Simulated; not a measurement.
The system is TlSbS2.

```
CELL_PARAMETERS angstrom
4.12270 0.00000 0.00000
0.00000 4.12270 0.00000
0.00000 0.00000 5.82678
ATOMIC_POSITIONS crystal
Tl 0.00000 0.00000 0.00000
Sb 0.50000 0.50000 0.50000
S 0.50000 0.50000 0.00000
S 0.00000 0.00000 0.50000
```

The cell comes from a database or a generator and needn't be the stable form of this composition.

- Program: an electronic-structure code
- Task: single point
- Functional: PBE
- Potentials or basis: built-in PAW
- Cutoff: 420 eV (not typed: the program's choice for these potentials)
- k mesh: 7 × 7 × 5
- Occupations: fermi-dirac, width 0.05 eV
- Spin: no spin polarisation

On this cell: pressure 0.0 GPa; largest force under 0.003 eV/Å; band gap on the k mesh none (metal or under the smearing width).

The same run follows on a disturbed copy (atoms moved at random, drawn with an rms of 0.05 Å):

```
Tl Sb S
1.0
     4.12270    0.00000    0.00000
     0.00000    4.12270    0.00000
     0.00000    0.00000    5.82678
Tl Sb S
1 1 2
Direct
  0.00436 0.00573 0.99829
  0.49912 0.50744 0.50379
  0.50780 0.50072 0.99436
  0.00384 0.00017 0.50911
```

Problem. What changes?

Solution. The energy (extrapolated to zero smearing) moves by +1.0 meV/atom; pressure 0.1 GPa; largest force 0.294 eV/Å; band gap on the k mesh none (metal or under the smearing width).

Forces in eV/Å, atoms in the order of the input:
```
Tl   0.025 -0.041  0.212
Sb   0.010  0.006  0.247
S   -0.054  0.059 -0.167
S    0.018 -0.023 -0.293
```

Stress tensor (GPa, compression positive):
```
 0.67 -0.01 -0.01
-0.01  0.67  0.00
-0.01  0.00 -1.00
```

Timing: of two timed runs behind this (PBE single point; inputs of 4 atoms), the shorter needed 1.6 s of wall time and the longer 12 s, on 2 threads of Intel Xeon Platinum 8488C (Sapphire Rapids). Launch command: `dft run input.yaml --threads 2 --pin off --max-ram 5120MiB --backend cpu --events-out ev --progress --plain --runs-dir out`. The hosts were shared with other jobs. The program was a development build.
